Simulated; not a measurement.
**SiGePH+ (quartet): one geometry, many settings**

Aim: run SiGePH+ (quartet) at one geometry under a spread of methods and options, and see what each costs and gives.

The runs use an electronic-structure code, Gaussian basis; the settings change from run to run.

25 further runs of the same task are left out: 13 that didn't finish, 12 set aside as unsound or not needed.

## (1) What is computed

The geometry is a PBE0/def2-TZVP stationary point (not a proven minimum) of the parent state, kept for this charge and spin. No spin-orbit coupling is included. The filled d shell of Ge may be among the frozen orbitals whatever the setting's name suggests; the logs give the count.

4 atoms, charge 1, spin multiplicity 4.

Atoms are counted from 1 here; the program's logs count them from 0.

Bond lengths: Ge1–Si2 2.558 Å, Ge1–P3 2.213 Å, Si2–P3 2.167 Å, Si2–H4 1.507 Å. Angles: Si2–Ge1–P3 53.4°, Ge1–Si2–P3 55.1°, Ge1–Si2–H4 110.3°, P3–Si2–H4 121.4°, Ge1–P3–Si2 71.5°.

## (2) CCSDT(Q)/B on ROHF/STO-3G

Input file in.yaml:

```yaml
crystal:
  periodic: [false, false, false]
  atoms:
    - {symbol: Ge, position_ang: [0.009806, 0.202438, 0.942821]}
    - {symbol: Si, position_ang: [-0.104787, 0.777489, -1.547135]}
    - {symbol: P, position_ang: [0.035461, -1.230007, -0.744318]}
    - {symbol: H, position_ang: [1.123418, 1.544418, -1.964550]}
basis:
  gaussian: {orbitals: STO-3G}
total_charge: 1
magnetization: {spin_polarized: false, initial_magnetization: 3}
correlation: {method: ccsdt_q_b, electrons: outside_noble_gas}
```

Launch:

```sh
$ dft run in.yaml --threads 1 --pin off --events-out ev --progress --plain --max-ram 2393MiB
```

The log of the run (excerpt; [...] marks lines left out):

```text
Functional definition: HF
  name "HF"
  cite "Fock, Z. Phys. 61, 126 (1930) doi:10.1007/BF01340294"
  parent pbe
[...]
576 factors; integrals over basis functions are off by at most 3.3e-8 eV
[...]
mean field -72778.96077734 eV, -2674.5774772157 hartree, gradient 9.4e-6 eV, S^2 3.750000; 8 other end points of the search recorded, 0 dependent functions left out
[...]
determinant -72778.96077734 eV, -2674.5774772157 hartree, with singles and doubles -72782.01734686 eV, -2674.6898040738 hartree
determinant -72778.17122007 eV, -2674.5484615213 hartree, with singles and doubles -72782.20698120 eV, -2674.6967730074 hartree
determinant -72776.77250690 eV, -2674.4970597605 hartree, with singles and doubles -72779.62286796 eV, -2674.6018085974 hartree
determinant -72778.96077734 eV, -2674.5774772157 hartree, with singles and doubles -72782.01700346 eV, -2674.6897914540 hartree
determinant -72778.17122007 eV, -2674.5484615213 hartree, with singles and doubles -72782.22595612 eV, -2674.6974703227 hartree
[...]
24 core orbitals not correlated, not the lowest: weight in the atoms' cores, before any rotation towards them, 0.891 or more for the frozen orbitals, at most 0.105 for the correlated occupied ones
reference -72778.17122007 eV, -2674.5484615213 hartree; 8, 5 occupied and 5, 8 virtual orbitals, 576 factors
second order -3.17742185 eV of doubles, -0.13211136 eV of singles
cycle   1  -3.52754344 eV  change   -2.1e-1 eV  update   1.5e-1
[...]
cycle  30  -4.28734295 eV  change   -8.7e-7 eV  update   6.0e-7
perturbative correction -0.03251844 eV, -0.0011950305 hartree
Total energy: -72782.49108146 eV, -2674.7072134993 hartree
```

It took 12 s on 1 thread of Arm Neoverse V2, shared host.

From the report: correlation -4.3199 eV; T1 0.075; largest double amplitude 0.20.

## (3) HF/cc-pVDZ

Edit in.yaml of step 2 so:

```diff
@@ -8,5 +8,7 @@
 basis:
-  gaussian: {orbitals: STO-3G}
+  gaussian: {orbitals: cc-pVDZ}
 total_charge: 1
-magnetization: {spin_polarized: false, initial_magnetization: 3}
-correlation: {method: ccsdt_q_b, electrons: outside_noble_gas}
+magnetization: {spin_polarized: true, initial_magnetization: 3}
+hamiltonian: {xc: hf, pseudopotentials: {relativity: scalar}}
+accuracy: high
+output: {forces: true, orbitals: {seedname: orbitals}}
```

Launched as before.

The log of the run (excerpt; [...] marks lines left out):

```text
Functional definition: HF
  name "HF"
  cite "Fock, Z. Phys. 61, 126 (1930) doi:10.1007/BF01340294"
  parent pbe
[...]
1449 factors; integrals over basis functions are off by at most 4.4e-9 eV
[...]
mean field -74113.94383542 eV, -2723.6371997163 hartree, gradient 2.6e-8 eV, S^2 3.830278; 1 other end points of the search recorded, 0 dependent functions left out
[...]
reference -74113.94383542 eV, -2723.6371997163 hartree; 32, 29 occupied and 36, 39 virtual orbitals, 1449 factors
Total energy: -74113.94383542 eV, -2723.6371997163 hartree
Relativity: scalar
Atom 0 at     0.009806     0.202438     0.942821 Å, force     0.017866     1.010509     2.080446 eV/Å
Atom 1 at    -0.104787     0.777489    -1.547135 Å, force    -0.074838     2.140810    -1.516250 eV/Å
Atom 2 at     0.035461    -1.230007    -0.744318 Å, force     0.272700    -2.786418    -0.742682 eV/Å
Atom 3 at     1.123418     1.544418    -1.964550 Å, force    -0.215728    -0.364901     0.178485 eV/Å
Dipole moment:     0.029645     0.192559    -0.258610 e Å
```

Run time: 10 s. Hardware: 1 thread of Arm Neoverse V2, shared host.

From the report: ⟨S²⟩ of the determinant 3.830 (pure quartet: 3.75).

## (4) CISD/cc-pVDZ

Input file in.yaml:

```yaml
crystal:
  periodic: [false, false, false]
  atoms:
    - {symbol: Ge, position_ang: [0.009806, 0.202438, 0.942821]}
    - {symbol: Si, position_ang: [-0.104787, 0.777489, -1.547135]}
    - {symbol: P, position_ang: [0.035461, -1.230007, -0.744318]}
    - {symbol: H, position_ang: [1.123418, 1.544418, -1.964550]}
basis:
  gaussian: {orbitals: cc-pVDZ, fitting: {mean_field: def2-universal-jkfit}}
total_charge: 1
magnetization: {spin_polarized: false, initial_magnetization: 3}
correlation: {active_space: {ras: {orbitals: [5, 3, 36], electrons: 13, max_holes: 2, max_particles: 2}, fixed_orbitals: true}}
scf: {lower_state_search: light}
output: {forces: true}
```

The command is unchanged.

The log of the run (excerpt; [...] marks lines left out):

```text
Functional definition: HF
  name "HF"
  cite "Fock, Z. Phys. 61, 126 (1930) doi:10.1007/BF01340294"
  parent pbe
[...]
540 factors; integrals over basis functions are off by at most 3.5e-1 eV
[...]
mean field -73613.34815469 eV, -2705.2406477653 hartree, gradient 1.9e-6 eV, S^2 3.750000; 4 other end points of the search recorded, 0 dependent functions left out
reference -73613.34815469 eV, -2705.2406477653 hartree; 32, 29 occupied and 36, 39 virtual orbitals, 540 factors
state -73619.77451762 eV, -2705.4768122472 hartree
[...]
Total energy: -73619.77451762 eV, -2705.4768122472 hartree
Atom 0 at     0.009806     0.202438     0.942821 Å, force     0.018758     1.259158     2.393691 eV/Å
Atom 1 at    -0.104787     0.777489    -1.547135 Å, force    -0.307562     2.159708    -1.530084 eV/Å
Atom 2 at     0.035461    -1.230007    -0.744318 Å, force     0.323385    -3.095963    -1.017637 eV/Å
Atom 3 at     1.123418     1.544418    -1.964550 Å, force    -0.034581    -0.322903     0.154030 eV/Å
Dipole moment:     0.029695     0.123904    -0.260940 e Å
```

Run time: 37 s. Hardware: 1 thread of Arm Neoverse V2, shared host; peak memory 0.27 GiB.

From the report: 428,374 determinants.

## (5) MP2 on UHF/STO-3G

Input file in.yaml:

```yaml
crystal:
  periodic: [false, false, false]
  atoms:
    - {symbol: Ge, position_ang: [0.009806, 0.202438, 0.942821]}
    - {symbol: Si, position_ang: [-0.104787, 0.777489, -1.547135]}
    - {symbol: P, position_ang: [0.035461, -1.230007, -0.744318]}
    - {symbol: H, position_ang: [1.123418, 1.544418, -1.964550]}
basis:
  gaussian: {orbitals: STO-3G}
total_charge: 1
magnetization: {spin_polarized: true, initial_magnetization: 3}
correlation: {method: mp2, electrons: outside_noble_gas}
accuracy: high
output: {forces: true}
```

The command is unchanged.

The log of the run (excerpt; [...] marks lines left out):

```text
Functional definition: HF
  name "HF"
  cite "Fock, Z. Phys. 61, 126 (1930) doi:10.1007/BF01340294"
  parent pbe
[...]
610 factors; integrals over basis functions are off by at most 4.4e-9 eV
[...]
mean field -72779.10175719 eV, -2674.5826581296 hartree, gradient 8.5e-8 eV, S^2 3.942042; 13 other end points of the search recorded, 0 dependent functions left out
24 core orbitals not correlated, not the lowest: weight in the atoms' cores, before any rotation towards them, 0.719 or more for the frozen orbitals, at most 0.347 for the correlated occupied ones
reference -72779.10175719 eV, -2674.5826581296 hartree; 8, 5 occupied and 5, 8 virtual orbitals, 610 factors
second order -2.01962055 eV of doubles, -0.00000000 eV of singles
[...]
Total energy: -72781.12137774 eV, -2674.6568778159 hartree
Atom 0 at     0.009806     0.202438     0.942821 Å, force    -0.034355     0.790798     0.426308 eV/Å
Atom 1 at    -0.104787     0.777489    -1.547135 Å, force     0.297839     2.452401    -0.650934 eV/Å
Atom 2 at     0.035461    -1.230007    -0.744318 Å, force     0.435187    -2.300627    -0.212077 eV/Å
Atom 3 at     1.123418     1.544418    -1.964550 Å, force    -0.698671    -0.942573     0.436703 eV/Å
Dipole moment:    -0.165755    -0.031457    -0.420667 e Å
```

It took 3.1 s on 1 thread of Arm Neoverse V2, shared host.

From the report: ⟨S²⟩ of the determinant 3.942 (pure quartet: 3.75).

## (6) CASSCF(3,6)/6-31G

Edit in.yaml of step 5 so:

```diff
@@ -8,7 +8,6 @@
 basis:
-  gaussian: {orbitals: STO-3G}
+  gaussian: {orbitals: 6-31G}
 total_charge: 1
-magnetization: {spin_polarized: true, initial_magnetization: 3}
-correlation: {method: mp2, electrons: outside_noble_gas}
+magnetization: {spin_polarized: false, initial_magnetization: 3}
+correlation: {active_space: {window: {electrons: 3, orbitals: 6}}}
 accuracy: high
-output: {forces: true}
```

Launched as before.

The log of the run:

```text
Functional definition: HF
  name "HF"
  cite "Fock, Z. Phys. 61, 126 (1930) doi:10.1007/BF01340294"
  parent pbe
  exchange = exact_x
  correlation = 0
1078 factors; integrals over basis functions are off by at most 4.4e-9 eV
mean field evaluation 1: about -73599.6097 eV, gradient 1.4e1 eV
mean field evaluation 2: about -73599.7760 eV, gradient 1.4e1 eV
mean field evaluation 4: about -73601.4322 eV, gradient 1.7e0 eV
mean field evaluation 8: about -73601.4970 eV, gradient 3.5e-1 eV
mean field evaluation 16: about -73601.5023 eV, gradient 2.8e-6 eV
mean field evaluation 32: about -73601.7293 eV, gradient 3.3e-5 eV
mean field evaluation 64: about -73601.7156 eV, gradient 1.0e0 eV
mean field -73601.72927824 eV, -2704.8136619316 hartree, gradient 2.9e-8 eV, S^2 3.750000; 10 other end points of the search recorded, 0 dependent functions left out
reference -73601.72927824 eV, -2704.8136619316 hartree; 32, 29 occupied and 25, 28 virtual orbitals, 1078 factors
state -73601.79479169 eV, -2704.8160695062 hartree
Total energy: -73601.79479169 eV, -2704.8160695062 hartree
```

Run time: 16 s. Hardware: 1 thread of Arm Neoverse V2, shared host.

From the report: 20 determinants; active occupations 1.00, 1.00, 1.00, 0.00, 0.00, 0.00.

## (7) BCCD(T) on UHF/cc-pVDZ

Edit in.yaml of step 6 so:

```diff
@@ -8,6 +8,5 @@
 basis:
-  gaussian: {orbitals: 6-31G}
+  gaussian: {orbitals: cc-pVDZ, fitting: {mean_field: def2-universal-jkfit}}
 total_charge: 1
-magnetization: {spin_polarized: false, initial_magnetization: 3}
-correlation: {active_space: {window: {electrons: 3, orbitals: 6}}}
-accuracy: high
+magnetization: {spin_polarized: true, initial_magnetization: 3}
+correlation: {method: bccd_t, electrons: outside_noble_gas}
```

Launched as before.

The log of the run (excerpt; [...] marks lines left out):

```text
Functional definition: HF
  name "HF"
  cite "Fock, Z. Phys. 61, 126 (1930) doi:10.1007/BF01340294"
  parent pbe
[...]
540 factors; integrals over basis functions are off by at most 3.5e-1 eV
[...]
mean field -73613.53412647 eV, -2705.2474821023 hartree, gradient 1.6e-6 eV, S^2 3.850234; 19 other end points of the search recorded, 0 dependent functions left out
determinant -73613.53412647 eV, -2705.2474821023 hartree, with singles and doubles -73620.56602575 eV, -2705.5058996345 hartree
determinant -73613.30241163 eV, -2705.2389667390 hartree, with singles and doubles -73620.64643965 eV, -2705.5088547907 hartree
determinant -73611.86948606 eV, -2705.1863076954 hartree, with singles and doubles -73618.87119739 eV, -2705.4436158411 hartree
determinant -73611.64247537 eV, -2705.1779652064 hartree, with singles and doubles -73618.35787238 eV, -2705.4247514946 hartree
[...]
determinant -73610.81904636 eV, -2705.1477047484 hartree, with singles and doubles -73618.09548779 eV, -2705.4151090388 hartree
determinant -73613.53412647 eV, -2705.2474821023 hartree, with singles and doubles -73620.65243481 eV, -2705.5090751088 hartree
determinant -73613.30241163 eV, -2705.2389667390 hartree, with singles and doubles -73620.67439348 eV, -2705.5098820752 hartree
24 core orbitals not correlated: weight in the atoms' cores, before any rotation towards them, 0.999 or more for the frozen orbitals, at most 0.000 for the correlated occupied ones
reference -73613.30241163 eV, -2705.2389667390 hartree; 8, 5 occupied and 36, 39 virtual orbitals, 540 factors
second order -6.32494970 eV of doubles, -0.00000000 eV of singles
cycle   1  -7.32716023 eV  change    4.5e-2 eV  update   4.5e-2
[...]
cycle  20  -7.34698397 eV  change    1.0e-6 eV  update   1.4e-5
perturbative correction -0.45547676 eV, -0.0167384623 hartree
Total energy: -73621.10487236 eV, -2705.5257018822 hartree
```

Wall time 43 s (1 thread of Arm Neoverse V2, shared host).

From the report: ⟨S²⟩ of the determinant 3.843 (pure quartet: 3.75); correlation -7.8025 eV; largest double amplitude 0.07.

## (8) CASSCF(11,7)/6-31G

Input file in.yaml:

```yaml
crystal:
  periodic: [false, false, false]
  atoms:
    - {symbol: Ge, position_ang: [0.009806, 0.202438, 0.942821]}
    - {symbol: Si, position_ang: [-0.104787, 0.777489, -1.547135]}
    - {symbol: P, position_ang: [0.035461, -1.230007, -0.744318]}
    - {symbol: H, position_ang: [1.123418, 1.544418, -1.964550]}
basis:
  gaussian: {orbitals: 6-31G}
total_charge: 1
magnetization: {spin_polarized: false, initial_magnetization: 3}
correlation: {active_space: {window: {electrons: 11, orbitals: 7}}}
accuracy: high
output: {forces: true}
```

Same command.

The log of the run (excerpt; [...] marks lines left out):

```text
Functional definition: HF
  name "HF"
  cite "Fock, Z. Phys. 61, 126 (1930) doi:10.1007/BF01340294"
  parent pbe
[...]
1078 factors; integrals over basis functions are off by at most 4.4e-9 eV
[...]
mean field -73601.72927824 eV, -2704.8136619316 hartree, gradient 2.9e-8 eV, S^2 3.750000; 10 other end points of the search recorded, 0 dependent functions left out
reference -73601.72927824 eV, -2704.8136619316 hartree; 32, 29 occupied and 25, 28 virtual orbitals, 1078 factors
state -73601.74910129 eV, -2704.8143904149 hartree
[...]
Total energy: -73601.74910129 eV, -2704.8143904149 hartree
Atom 0 at     0.009806     0.202438     0.942821 Å, force     0.006267     1.758048     3.584625 eV/Å
Atom 1 at    -0.104787     0.777489    -1.547135 Å, force    -0.287341     3.308152    -2.371251 eV/Å
Atom 2 at     0.035461    -1.230007    -0.744318 Å, force     0.414242    -4.672565    -1.363335 eV/Å
Atom 3 at     1.123418     1.544418    -1.964550 Å, force    -0.133168    -0.393636     0.149962 eV/Å
Dipole moment:    -0.059115     0.256660    -0.138012 e Å
```

Run time: 15 s. Hardware: 1 thread of Arm Neoverse V2, shared host.

From the report: 35 determinants; active occupations 2.00, 2.00, 2.00, 2.00, 1.00, 1.00, 1.00.

## (9) CASSCF(13,8)/6-31G

Edit in.yaml of step 8 so:

```diff
@@ -11,3 +11,4 @@
 magnetization: {spin_polarized: false, initial_magnetization: 3}
-correlation: {active_space: {window: {electrons: 11, orbitals: 7}}}
+hamiltonian: {pseudopotentials: {relativity: none}}
+correlation: {active_space: {window: {electrons: 13, orbitals: 8}, states: [{multiplicity: 4, weights: [0.5, 1]}]}}
 accuracy: high
```

The command is unchanged.

The log of the run (excerpt; [...] marks lines left out):

```text
Functional definition: HF
  name "HF"
  cite "Fock, Z. Phys. 61, 126 (1930) doi:10.1007/BF01340294"
  parent pbe
[...]
1078 factors; integrals over basis functions are off by at most 4.4e-9 eV
[...]
mean field -73601.72927824 eV, -2704.8136619316 hartree, gradient 2.9e-8 eV, S^2 3.750000; 10 other end points of the search recorded, 0 dependent functions left out
reference -73601.72927824 eV, -2704.8136619316 hartree; 32, 29 occupied and 25, 28 virtual orbitals, 1078 factors
state -73601.57823642 eV, -2704.8081112467 hartree
state -73601.55108450 eV, -2704.8071134321 hartree
[...]
Total energy: -73601.56013514 eV, -2704.8074460370 hartree
Atom 0 at     0.009806     0.202438     0.942821 Å, force    -0.015655     0.786446     1.905561 eV/Å
Atom 1 at    -0.104787     0.777489    -1.547135 Å, force    -0.036519     3.158402    -1.895245 eV/Å
Atom 2 at     0.035461    -1.230007    -0.744318 Å, force     0.284522    -3.690029    -0.074202 eV/Å
Atom 3 at     1.123418     1.544418    -1.964550 Å, force    -0.232347    -0.254818     0.063886 eV/Å
Dipole moment:    -0.006563     0.331335    -0.051136 e Å
```

It took 10 s on 1 thread of Arm Neoverse V2, shared host.

From the report: 56 determinants; active occupations (of the averaged states) 2.00, 2.00, 1.99, 1.99, 1.67, 1.34, 1.01, 1.00.

## (10) MRCISD+Q(3,4)/STO-3G

Input file in.yaml:

```yaml
crystal:
  periodic: [false, false, false]
  atoms:
    - {symbol: Ge, position_ang: [0.009806, 0.202438, 0.942821]}
    - {symbol: Si, position_ang: [-0.104787, 0.777489, -1.547135]}
    - {symbol: P, position_ang: [0.035461, -1.230007, -0.744318]}
    - {symbol: H, position_ang: [1.123418, 1.544418, -1.964550]}
basis:
  gaussian: {orbitals: STO-3G}
total_charge: 1
magnetization: {spin_polarized: false, initial_magnetization: 3}
correlation: {method: fic_mrcisd_q, electrons: outside_noble_gas, active_space: {window: {electrons: 3, orbitals: 4}}}
accuracy: high
```

Same command.

The log of the run (excerpt; [...] marks lines left out):

```text
Functional definition: HF
  name "HF"
  cite "Fock, Z. Phys. 61, 126 (1930) doi:10.1007/BF01340294"
  parent pbe
[...]
610 factors; integrals over basis functions are off by at most 4.4e-9 eV
[...]
mean field -72778.96077742 eV, -2674.5774772187 hartree, gradient 5.1e-8 eV, S^2 3.750000; 4 other end points of the search recorded, 0 dependent functions left out
reference -72778.96077742 eV, -2674.5774772187 hartree; 32, 29 occupied and 5, 8 virtual orbitals, 610 factors
state -72778.96077742 eV, -2674.5774772187 hartree
contracted CI cycle   1: correlation 0.00000000 eV, 0.0000000000 hartree, residual 9.20e0 eV
contracted CI cycle   2: correlation -2.57995500 eV, -0.0948115975 hartree, residual 2.21e0 eV
contracted CI cycle   3: correlation -2.77950363 eV, -0.1021448745 hartree, residual 6.76e-1 eV
contracted CI cycle   4: correlation -2.79893782 eV, -0.1028590676 hartree, residual 2.41e-1 eV
[...]
contracted CI cycle  12: correlation -2.80236461 eV, -0.1029850001 hartree, residual 2.90e-4 eV
contracted CI cycle  13: correlation -2.80236462 eV, -0.1029850003 hartree, residual 2.02e-4 eV
contracted CI cycle  14: correlation -2.80236462 eV, -0.1029850004 hartree, residual 9.92e-5 eV
contracted CI cycle  15: correlation -2.80236462 eV, -0.1029850004 hartree, residual 4.19e-5 eV
contracted CI cycle  16: correlation -2.80236462 eV, -0.1029850004 hartree, residual 1.91e-5 eV
contracted CI cycle  17: correlation -2.80236462 eV, -0.1029850004 hartree, residual 8.88e-6 eV
contracted CI cycle  18: correlation -2.80236462 eV, -0.1029850004 hartree, residual 3.81e-6 eV
contracted CI cycle  19: correlation -2.80236462 eV, -0.1029850004 hartree, residual 1.57e-6 eV
state -72778.96077742 eV, -2674.5774772187 hartree; corrected -72782.07425634 eV, -2674.6918954586 hartree
WARN: 1 active orbitals are nearly empty or full. The corrections depend on them more than the energy does, and are more stable in an active space without them
Total energy: -72782.07425634 eV, -2674.6918954586 hartree
```

It took 2.6 s on 1 thread of Arm Neoverse V2, shared host.

From the report: 4 determinants; active occupations 1.00, 1.00, 1.00, 0.00. The report marks this result as in doubt.

## (11) The runs in one table

 † marks a result that the program doubts.

```tsv
level	correlated	functions	energy (eV)	time
CCSDT(Q)/B on ROHF/STO-3G	outside noble gas	37	-72782.4911	12 s
HF/cc-pVDZ (relativity set)		68	-74113.9438	10 s
CISD/cc-pVDZ	outside noble gas	68	-73619.7745	37 s
MP2 on UHF/STO-3G	outside noble gas	37	-72781.1214	3.1 s
CASSCF(3,6)/6-31G		57	-73601.7948	16 s
BCCD(T) on UHF/cc-pVDZ	outside noble gas	68	-73621.1049	43 s
CASSCF(11,7)/6-31G		57	-73601.7491	15 s
CASSCF(13,8)/6-31G (mean of several states)		57	-73601.5601	10 s
MRCISD+Q(3,4)/STO-3G †	outside noble gas	37	-72782.0743	2.6 s
```

## (12) Results

| quantity | value |
| --- | --- |
| runs | 9 |
| quickest | MRCISD+Q(3,4)/STO-3G †, 2.6 s |
| slowest | BCCD(T) on UHF/cc-pVDZ, 43 s |

Total energies in different bases, with other cores or another treatment of relativity can't be set against each other. BCCD(T) on UHF/cc-pVDZ took 17 times as long as MRCISD+Q(3,4)/STO-3G †; the jobs differ in more than the method.
